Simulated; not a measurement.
# Triethylgallium (TEGa) (C6H15Ga): a spread of methods and bases

Aim: run triethylgallium (TEGa) (C6H15Ga) under a spread of inputs, and see what each costs and gives.

The runs use an electronic-structure code, Gaussian basis; the settings change from run to run.

### Step 1. The molecule

An earlier PBE0-D4 in a triple-zeta def2 set relaxation fixed the geometry.

SMILES `C[CH2][Ga]([CH2]C)[CH2]C`, 22 atoms, charge 0, spin multiplicity 1.

Atoms are counted from 1 here; the program's logs count them from 0.

Bond lengths: C1–C2 1.524 Å, C1–H8 1.094 Å, C1–H9 1.095 Å, C1–H10 1.094 Å, C2–Ga3 1.985 Å, C2–H11 1.097 Å, C2–H12 1.097 Å, Ga3–C4 1.985 Å, Ga3–C6 1.985 Å, C4–C5 1.524 Å, C4–H13 1.097 Å, C4–H14 1.097 Å, C5–H15 1.095 Å, C5–H16 1.094 Å, C5–H17 1.094 Å, C6–C7 1.524 Å, C6–H18 1.097 Å, C6–H19 1.097 Å and more. Angles: C2–C1–H8 111.7°, C2–C1–H9 112.3°, C2–C1–H10 111.7°, H8–C1–H9 107.1°, H8–C1–H10 106.7°, H9–C1–H10 107.1°, C1–C2–Ga3 115.8°, C1–C2–H11 110.6°, C1–C2–H12 110.6°, Ga3–C2–H11 107.4°, Ga3–C2–H12 107.4°, H11–C2–H12 104.5°, C2–Ga3–C4 120.0°, C2–Ga3–C6 120.0°, C4–Ga3–C6 120.0°, Ga3–C4–C5 115.8°, Ga3–C4–H13 107.4°, Ga3–C4–H14 107.3° and more.

Coordinates:

```xyz
22
C6H15Ga
C     0.0545    2.8725    0.8004
C     0.8160    1.8063    0.0211
Ga   -0.0028   -0.0024    0.0047
C     0.8811   -1.4835   -0.9789
C     2.1781   -1.1237   -1.6947
C    -1.7049   -0.3303    0.9730
C    -2.2539   -1.7499    0.8879
H    -0.0580    2.5999    1.8535
H     0.5560    3.8454    0.7713
H    -0.9544    3.0187    0.4048
H     1.8365    1.7000    0.4098
H     0.9505    2.1144   -1.0232
H     0.1488   -1.8888   -1.6882
H     1.0493   -2.2973   -0.2625
H     2.6156   -1.9809   -2.2169
H     2.0240   -0.3379   -2.4393
H     2.9342   -0.7514   -0.9978
H    -2.4406    0.3910    0.5962
H    -1.5468   -0.0404    2.0193
H    -3.1916   -1.8662    1.4414
H    -2.4522   -2.0451   -0.1462
H    -1.5486   -2.4808    1.2929
```

### Step 2. wPBEh/x2c-TZVPPall

Input file in.yaml:

```yaml
crystal:
  periodic: [false, false, false]
  atoms:
    - {symbol: C, position_ang: [0.054503, 2.872452, 0.800441]}
    - {symbol: C, position_ang: [0.816038, 1.806270, 0.021076]}
    - {symbol: Ga, position_ang: [-0.002786, -0.002417, 0.004721]}
    - {symbol: C, position_ang: [0.881061, -1.483472, -0.978866]}
    - {symbol: C, position_ang: [2.178083, -1.123702, -1.694653]}
    - {symbol: C, position_ang: [-1.704858, -0.330277, 0.972997]}
    - {symbol: C, position_ang: [-2.253949, -1.749876, 0.887931]}
    - {symbol: H, position_ang: [-0.058048, 2.599894, 1.853465]}
    - {symbol: H, position_ang: [0.555952, 3.845395, 0.771347]}
    - {symbol: H, position_ang: [-0.954431, 3.018657, 0.404844]}
    - {symbol: H, position_ang: [1.836500, 1.700031, 0.409816]}
    - {symbol: H, position_ang: [0.950539, 2.114447, -1.023246]}
    - {symbol: H, position_ang: [0.148799, -1.888777, -1.688208]}
    - {symbol: H, position_ang: [1.049295, -2.297292, -0.262508]}
    - {symbol: H, position_ang: [2.615563, -1.980921, -2.216865]}
    - {symbol: H, position_ang: [2.023995, -0.337878, -2.439341]}
    - {symbol: H, position_ang: [2.934163, -0.751415, -0.997832]}
    - {symbol: H, position_ang: [-2.440605, 0.391042, 0.596166]}
    - {symbol: H, position_ang: [-1.546828, -0.040364, 2.019310]}
    - {symbol: H, position_ang: [-3.191552, -1.866152, 1.441374]}
    - {symbol: H, position_ang: [-2.452186, -2.045067, -0.146179]}
    - {symbol: H, position_ang: [-1.548551, -2.480777, 1.292910]}
basis:
  gaussian: {orbitals: x2c-TZVPPall}
hamiltonian: {xc: {name: wPBEh}}
output: {forces: true}
```

The run is started by

```
dft run in.yaml --threads 4 --pin off --events-out ev --progress --plain --max-ram 63488MiB --backend cuda --devices 0, --max-vram 37GiB
```

The program printed, shortened:

```text
Functional definition: wPBEh
  name "wPBEh"
  cite "Heyd, Scuseria & Ernzerhof, J. Chem. Phys. 118, 8207 (2003) doi:10.1063/1.1564060"
  cite "Krukau, Vydrov, Izmaylov & Scuseria, J. Chem. Phys. 125, 224106 (2006) doi:10.1063/1.2404663"
  cite "Heyd & Scuseria, J. Chem. Phys. 120, 7274 (2004) doi:10.1063/1.1668634"
  cite "Ernzerhof & Perdew, J. Chem. Phys. 109, 3313 (1998) doi:10.1063/1.476928"
  cite "Perdew, Burke & Ernzerhof, Phys. Rev. Lett. 77, 3865 (1996) doi:10.1103/PhysRevLett.77.3865"
  parent pbe
[...]
2370 factors; their error is unknown
168 factors; integrals over basis functions are off by at most 3.2e-7 eV
[...]
mean field -59353.13418553 eV, -2181.1874503190 hartree, gradient 1.5e-5 eV, S^2 0.000000; 0 other end points of the search recorded, 0 dependent functions left out
[...]
reference -59353.13424763 eV, -2181.1874526010 hartree; 41, 41 occupied and 403, 403 virtual orbitals, 2370 factors
Total energy: -59353.13424763 eV, -2181.1874526010 hartree
Relativity: scalar
Atom 0 at     0.054503     2.872452     0.800441 Å, force    -0.018506     0.009056     0.014295 eV/Å
Atom 1 at     0.816038     1.806270     0.021076 Å, force     0.014117    -0.020660    -0.014904 eV/Å
Atom 2 at    -0.002786    -0.002417     0.004721 Å, force    -0.000004    -0.000329     0.000584 eV/Å
Atom 3 at     0.881061    -1.483472    -0.978866 Å, force    -0.024942    -0.006344     0.013732 eV/Å
[...]
Atom 6 at    -2.253949    -1.749876     0.887931 Å, force    -0.000239    -0.024514    -0.007030 eV/Å
Atom 7 at    -0.058048     2.599894     1.853465 Å, force     0.005505     0.013511    -0.032825 eV/Å
Atom 8 at     0.555952     3.845395     0.771347 Å, force    -0.014436    -0.029078     0.000690 eV/Å
Atom 9 at    -0.954431     3.018657     0.404844 Å, force     0.033636     0.000437     0.012418 eV/Å
Atom 10 at     1.836500     1.700031     0.409816 Å, force    -0.039395    -0.006036    -0.008882 eV/Å
Atom 11 at     0.950539     2.114447    -1.023246 Å, force    -0.013050    -0.018132     0.034269 eV/Å
Atom 12 at     0.148799    -1.888777    -1.688208 Å, force     0.020641     0.024306     0.025537 eV/Å
Atom 13 at     1.049295    -2.297292    -0.262508 Å, force    -0.006759     0.036459    -0.017001 eV/Å
Atom 14 at     2.615563    -1.980921    -2.216865 Å, force    -0.013316     0.025076     0.015750 eV/Å
Atom 15 at     2.023995    -0.337878    -2.439341 Å, force     0.007293    -0.028518     0.020509 eV/Å
Atom 16 at     2.934163    -0.751415    -0.997832 Å, force    -0.021167    -0.015488    -0.024563 eV/Å
Atom 17 at    -2.440605     0.391042     0.596166 Å, force     0.032268    -0.024769     0.003892 eV/Å
Atom 18 at    -1.546828    -0.040364     2.019310 Å, force     0.005608    -0.011379    -0.038814 eV/Å
Atom 19 at    -3.191552    -1.866152     1.441374 Å, force     0.027885     0.003959    -0.016138 eV/Å
Atom 20 at    -2.452186    -2.045067    -0.146179 Å, force     0.001539     0.008131     0.034757 eV/Å
Atom 21 at    -1.548551    -2.480777     1.292910 Å, force    -0.026635     0.021708    -0.010175 eV/Å
Dipole moment:     0.000281    -0.000123     0.000479 e Å
```

Wall time 3.5 s (1 × H100 (card shared with other runs) with 4 threads of AMD EPYC 7R13, shared host); peak host memory 1.2 GiB.

Largest force 0.041 eV/Å, dipole 0.00 D.

### Step 3. RPBE/STO-3G

Set apart from the defaults: finite nuclei, a point charge of 2.00 e beside it, D3(BJ) dispersion, high accuracy.

Changes to in.yaml since step 2:

```diff
@@ -26,4 +26,4 @@
 basis:
-  gaussian: {orbitals: x2c-TZVPPall}
-hamiltonian: {xc: {name: wPBEh}}
-output: {forces: true}
+  gaussian: {orbitals: STO-3G, nuclear_model: gaussian, point_charges: [{charge: 2.00, position_ang: [5.503, -0.432, -0.194]}]}
+hamiltonian: {xc: {name: RPBE}, dispersion: d3bj}
+accuracy: high
```

The run is started by

```
dft run in.yaml --threads 4 --pin off --events-out ev --progress --plain --max-ram 63488MiB --backend cpu
```

The program printed, shortened:

```text
Functional definition: RPBE
  name "RPBE"
  cite "Hammer, Hansen & Nørskov, Phys. Rev. B 59, 7413 (1999) doi:10.1103/PhysRevB.59.7413"
  cite "Perdew, Burke & Ernzerhof, Phys. Rev. Lett. 77, 3865 (1996) doi:10.1103/PhysRevLett.77.3865"
[...]
1323 factors; integrals over basis functions are off by at most 2.8e-8 eV
[...]
mean field -58152.12397377 eV, -2137.0511391107 hartree, gradient 2.0e-8 eV, S^2 0.000000; 9 other end points of the search recorded, 0 dependent functions left out
reference -58152.12397745 eV, -2137.0511392459 hartree; 41, 41 occupied and 22, 22 virtual orbitals, 1323 factors
Total energy: -58154.43803239 eV, -2137.1361791963 hartree
```

Run time: 9 s. Hardware: 4 threads of AMD EPYC 7R13, shared host.

### Step 4. LC-wPBE/cc-pVDZ

Changes to in.yaml since step 3:

```diff
@@ -26,4 +26,4 @@
 basis:
-  gaussian: {orbitals: STO-3G, nuclear_model: gaussian, point_charges: [{charge: 2.00, position_ang: [5.503, -0.432, -0.194]}]}
-hamiltonian: {xc: {name: RPBE}, dispersion: d3bj}
-accuracy: high
+  gaussian: {orbitals: cc-pVDZ}
+hamiltonian: {xc: {name: LC-wPBE}}
+output: {forces: true}
```

The command is unchanged.

The program printed, shortened:

```text
Functional definition: LC-wPBE
  name "LC-wPBE"
  cite "Vydrov & Scuseria, J. Chem. Phys. 125, 234109 (2006) doi:10.1063/1.2409292"
  cite "Heyd & Scuseria, J. Chem. Phys. 120, 7274 (2004) doi:10.1063/1.1668634"
  cite "Ernzerhof & Perdew, J. Chem. Phys. 109, 3313 (1998) doi:10.1063/1.476928"
  cite "Perdew, Burke & Ernzerhof, Phys. Rev. Lett. 77, 3865 (1996) doi:10.1103/PhysRevLett.77.3865"
  parent pbe
[...]
2328 factors; their error is unknown
773 factors; integrals over basis functions are off by at most 1.6e-5 eV
[...]
mean field -58833.67870263 eV, -2162.0978134220 hartree, gradient 3.2e-5 eV, S^2 0.000000; 0 other end points of the search recorded, 0 dependent functions left out
[...]
reference -58833.67870264 eV, -2162.0978134224 hartree; 41, 41 occupied and 145, 145 virtual orbitals, 2328 factors
Total energy: -58833.67870264 eV, -2162.0978134224 hartree
[...]
Atom 12 at     0.148799    -1.888777    -1.688208 Å, force    -0.152258    -0.089960    -0.155955 eV/Å
Atom 13 at     1.049295    -2.297292    -0.262508 Å, force     0.040380    -0.177397     0.149754 eV/Å
Atom 14 at     2.615563    -1.980921    -2.216865 Å, force     0.085776    -0.169168    -0.102504 eV/Å
Atom 15 at     2.023995    -0.337878    -2.439341 Å, force    -0.032017     0.171114    -0.167590 eV/Å
Atom 16 at     2.934163    -0.751415    -0.997832 Å, force     0.169904     0.079558     0.152281 eV/Å
Atom 17 at    -2.440605     0.391042     0.596166 Å, force    -0.163227     0.151291    -0.078714 eV/Å
Atom 18 at    -1.546828    -0.040364     2.019310 Å, force     0.028842     0.059033     0.226505 eV/Å
Atom 19 at    -3.191552    -1.866152     1.441374 Å, force    -0.184497    -0.022372     0.109293 eV/Å
Atom 20 at    -2.452186    -2.045067    -0.146179 Å, force    -0.047917    -0.066529    -0.227400 eV/Å
Atom 21 at    -1.548551    -2.480777     1.292910 Å, force     0.152771    -0.163201     0.091804 eV/Å
Dipole moment:     0.000315    -0.000181     0.000524 e Å
```

Wall time 3.3 s (4 threads of AMD EPYC 7R13, shared host); peak memory 0.53 GiB.

Largest force 0.462 eV/Å, dipole 0.00 D.

### Step 5. revPBE0/def2-TZVP

Set apart from the defaults: atoms shaken by 0.08 Å, finite nuclei, D3(BJ) with three-body dispersion.

Input file in.yaml:

```yaml
crystal:
  periodic: [false, false, false]
  atoms:
    - {symbol: C, position_ang: [0.052266, 2.965370, 0.717994]}
    - {symbol: C, position_ang: [0.905151, 1.868792, -0.072858]}
    - {symbol: Ga, position_ang: [0.016183, 0.118005, 0.015634]}
    - {symbol: C, position_ang: [1.083692, -1.562014, -0.966450]}
    - {symbol: C, position_ang: [2.255624, -1.078094, -1.853826]}
    - {symbol: C, position_ang: [-1.932891, -0.427729, 0.954451]}
    - {symbol: C, position_ang: [-2.108246, -1.814326, 0.722771]}
    - {symbol: H, position_ang: [-0.079396, 2.763379, 1.893307]}
    - {symbol: H, position_ang: [0.452769, 3.820232, 0.737448]}
    - {symbol: H, position_ang: [-0.770087, 2.898511, 0.242000]}
    - {symbol: H, position_ang: [1.782152, 1.629570, 0.371144]}
    - {symbol: H, position_ang: [1.001916, 2.185811, -0.783422]}
    - {symbol: H, position_ang: [0.237524, -1.934765, -1.611991]}
    - {symbol: H, position_ang: [1.161176, -2.125803, -0.188814]}
    - {symbol: H, position_ang: [2.743129, -1.854191, -2.122846]}
    - {symbol: H, position_ang: [1.954159, -0.263876, -2.402035]}
    - {symbol: H, position_ang: [2.934995, -0.787941, -1.098999]}
    - {symbol: H, position_ang: [-2.635809, 0.622411, 0.549629]}
    - {symbol: H, position_ang: [-1.606819, -0.139371, 1.999436]}
    - {symbol: H, position_ang: [-3.078680, -1.954758, 1.360328]}
    - {symbol: H, position_ang: [-2.417391, -1.984391, -0.246161]}
    - {symbol: H, position_ang: [-1.656258, -2.438389, 1.314278]}
basis:
  gaussian: {orbitals: def2-TZVP, nuclear_model: gaussian}
hamiltonian: {xc: {name: revPBE0}, dispersion: d3bjatm}
```

The run is started by

```
dft run in.yaml --threads 4 --pin off --events-out ev --progress --plain --max-ram 63488MiB --backend cuda --devices 0, --max-vram 37GiB
```

The program printed, shortened:

```text
Functional definition: revPBE0
  name "revPBE0"
  cite "Zhang & Yang, Phys. Rev. Lett. 80, 890 (1998) doi:10.1103/PhysRevLett.80.890"
  cite "Adamo & Barone, J. Chem. Phys. 110, 6158 (1999) doi:10.1063/1.478522"
  cite "Perdew, Burke & Ernzerhof, Phys. Rev. Lett. 77, 3865 (1996) doi:10.1103/PhysRevLett.77.3865"
[...]
2153 factors; their error is unknown
[...]
mean field -58832.10150086 eV, -2162.0398523259 hartree, gradient 4.2e-5 eV, S^2 0.000000; 0 other end points of the search recorded, 0 dependent functions left out
reference -58832.10155521 eV, -2162.0398543233 hartree; 41, 41 occupied and 283, 283 virtual orbitals, 2153 factors
Total energy: -58833.08568963 eV, -2162.0760205963 hartree
```

Run time: 1.4 s. Hardware: 1 × H100 (card shared with other runs) with 4 threads of AMD EPYC 7R13, shared host; peak host memory 0.88 GiB.

### Step 6. B3LYP/pcseg-2

This run has D3(BJ) with three-body dispersion.

Input file in.yaml:

```yaml
crystal:
  periodic: [false, false, false]
  atoms:
    - {symbol: C, position_ang: [0.054503, 2.872452, 0.800441]}
    - {symbol: C, position_ang: [0.816038, 1.806270, 0.021076]}
    - {symbol: Ga, position_ang: [-0.002786, -0.002417, 0.004721]}
    - {symbol: C, position_ang: [0.881061, -1.483472, -0.978866]}
    - {symbol: C, position_ang: [2.178083, -1.123702, -1.694653]}
    - {symbol: C, position_ang: [-1.704858, -0.330277, 0.972997]}
    - {symbol: C, position_ang: [-2.253949, -1.749876, 0.887931]}
    - {symbol: H, position_ang: [-0.058048, 2.599894, 1.853465]}
    - {symbol: H, position_ang: [0.555952, 3.845395, 0.771347]}
    - {symbol: H, position_ang: [-0.954431, 3.018657, 0.404844]}
    - {symbol: H, position_ang: [1.836500, 1.700031, 0.409816]}
    - {symbol: H, position_ang: [0.950539, 2.114447, -1.023246]}
    - {symbol: H, position_ang: [0.148799, -1.888777, -1.688208]}
    - {symbol: H, position_ang: [1.049295, -2.297292, -0.262508]}
    - {symbol: H, position_ang: [2.615563, -1.980921, -2.216865]}
    - {symbol: H, position_ang: [2.023995, -0.337878, -2.439341]}
    - {symbol: H, position_ang: [2.934163, -0.751415, -0.997832]}
    - {symbol: H, position_ang: [-2.440605, 0.391042, 0.596166]}
    - {symbol: H, position_ang: [-1.546828, -0.040364, 2.019310]}
    - {symbol: H, position_ang: [-3.191552, -1.866152, 1.441374]}
    - {symbol: H, position_ang: [-2.452186, -2.045067, -0.146179]}
    - {symbol: H, position_ang: [-1.548551, -2.480777, 1.292910]}
basis:
  gaussian: {orbitals: pcseg-2}
hamiltonian: {xc: {name: B3LYP}, dispersion: d3bjatm}
output: {forces: true}
```

Same command.

The program printed, shortened:

```text
Functional definition: B3LYP
  name "B3LYP"
  cite "Stephens, Devlin, Chabalowski & Frisch, J. Phys. Chem. 98, 11623 (1994) doi:10.1021/j100096a001"
  cite "Becke, Phys. Rev. A 38, 3098 (1988) doi:10.1103/PhysRevA.38.3098"
  cite "Lee, Yang & Parr, Phys. Rev. B 37, 785 (1988) doi:10.1103/PhysRevB.37.785"
  cite "Vosko, Wilk & Nusair, Can. J. Phys. 58, 1200 (1980) doi:10.1139/p80-159"
[...]
2137 factors; their error is unknown
[...]
mean field -58850.58339039 eV, -2162.7190492387 hartree, gradient 1.4e-5 eV, S^2 0.000000; 0 other end points of the search recorded, 0 dependent functions left out
[...]
reference -58850.58378732 eV, -2162.7190638258 hartree; 41, 41 occupied and 392, 392 virtual orbitals, 2137 factors
Total energy: -58851.39450724 eV, -2162.7488572330 hartree
Atom 0 at     0.054503     2.872452     0.800441 Å, force    -0.119745     0.169233     0.123273 eV/Å
[...]
Atom 12 at     0.148799    -1.888777    -1.688208 Å, force     0.043345     0.024567     0.043472 eV/Å
Atom 13 at     1.049295    -2.297292    -0.262508 Å, force    -0.011514     0.049037    -0.042451 eV/Å
Atom 14 at     2.615563    -1.980921    -2.216865 Å, force    -0.017754     0.049324     0.025526 eV/Å
Atom 15 at     2.023995    -0.337878    -2.439341 Å, force     0.009444    -0.044730     0.042129 eV/Å
Atom 16 at     2.934163    -0.751415    -0.997832 Å, force    -0.042571    -0.021040    -0.040302 eV/Å
Atom 17 at    -2.440605     0.391042     0.596166 Å, force     0.045112    -0.042878     0.022668 eV/Å
Atom 18 at    -1.546828    -0.040364     2.019310 Å, force    -0.008843    -0.016213    -0.063359 eV/Å
Atom 19 at    -3.191552    -1.866152     1.441374 Å, force     0.049363    -0.000603    -0.030981 eV/Å
Atom 20 at    -2.452186    -2.045067    -0.146179 Å, force     0.010971     0.016039     0.058938 eV/Å
Atom 21 at    -1.548551    -2.480777     1.292910 Å, force    -0.040702     0.040924    -0.023273 eV/Å
Dipole moment:     0.000298    -0.000095     0.000441 e Å
```

It took 2.2 s on 1 × H100 (card shared with other runs) with 4 threads of AMD EPYC 7R13, shared host; peak host memory 1 GiB.

Largest force 0.265 eV/Å, dipole 0.00 D.

### Step 7. wB97X-V/aug-cc-pVTZ

Set apart from the defaults: atoms shaken by 0.03 Å, relativity set to scalar.

Input file in.yaml:

```yaml
crystal:
  periodic: [false, false, false]
  atoms:
    - {symbol: C, position_ang: [0.005587, 2.887302, 0.821751]}
    - {symbol: C, position_ang: [0.846693, 1.792272, 0.020566]}
    - {symbol: Ga, position_ang: [-0.042732, 0.030554, -0.000778]}
    - {symbol: C, position_ang: [0.875109, -1.500641, -0.979440]}
    - {symbol: C, position_ang: [2.185951, -1.099148, -1.666942]}
    - {symbol: C, position_ang: [-1.677362, -0.351198, 0.926079]}
    - {symbol: C, position_ang: [-2.231924, -1.789525, 0.868593]}
    - {symbol: H, position_ang: [-0.081195, 2.619532, 1.865676]}
    - {symbol: H, position_ang: [0.630519, 3.854099, 0.797229]}
    - {symbol: H, position_ang: [-0.980014, 3.042103, 0.401735]}
    - {symbol: H, position_ang: [1.833789, 1.696421, 0.383058]}
    - {symbol: H, position_ang: [0.913672, 2.123728, -1.025275]}
    - {symbol: H, position_ang: [0.128976, -1.876312, -1.703060]}
    - {symbol: H, position_ang: [0.965366, -2.299407, -0.224965]}
    - {symbol: H, position_ang: [2.601406, -1.964182, -2.185508]}
    - {symbol: H, position_ang: [2.018906, -0.353266, -2.479040]}
    - {symbol: H, position_ang: [2.949445, -0.748572, -0.977036]}
    - {symbol: H, position_ang: [-2.405602, 0.362915, 0.558516]}
    - {symbol: H, position_ang: [-1.605196, -0.030934, 2.007404]}
    - {symbol: H, position_ang: [-3.208525, -1.878256, 1.493103]}
    - {symbol: H, position_ang: [-2.471568, -2.057832, -0.100267]}
    - {symbol: H, position_ang: [-1.540736, -2.463783, 1.361632]}
basis:
  gaussian: {orbitals: aug-cc-pVTZ}
hamiltonian: {xc: {name: wB97X-V}, pseudopotentials: {relativity: scalar}}
```

Launched as before.

The program printed, shortened:

```text
Functional definition: wB97X-V
  name "wB97X-V"
  cite "Mardirossian & Head-Gordon, Phys. Chem. Chem. Phys. 16, 9904 (2014) doi:10.1039/C3CP54374A"
  cite "Becke, J. Chem. Phys. 107, 8554 (1997) doi:10.1063/1.475007"
  cite "Vydrov & Van Voorhis, J. Chem. Phys. 133, 244103 (2010) doi:10.1063/1.3521275"
[...]
      + integral(e_c_pw_opposite_spin*poly(b97_u_opposite, cos0, cos1)) + vv10(b, c)
2621 factors; their error is unknown
1074 factors; integrals over basis functions are off by at most 1.3e-5 eV
[...]
mean field -59254.26217678 eV, -2177.5539710151 hartree, gradient 2.8e-5 eV, S^2 0.000000; 0 other end points of the search recorded, 0 dependent functions left out
reference -59254.26217239 eV, -2177.5539708538 hartree; 41, 41 occupied and 639, 639 virtual orbitals, 2621 factors
Total energy: -59254.26217239 eV, -2177.5539708538 hartree
Relativity: scalar
```

Wall time 5 s (1 × H100 (card shared with other runs) with 4 threads of AMD EPYC 7R13, shared host); peak host memory 1.3 GiB.

(Part 1 of 2 ends here.)
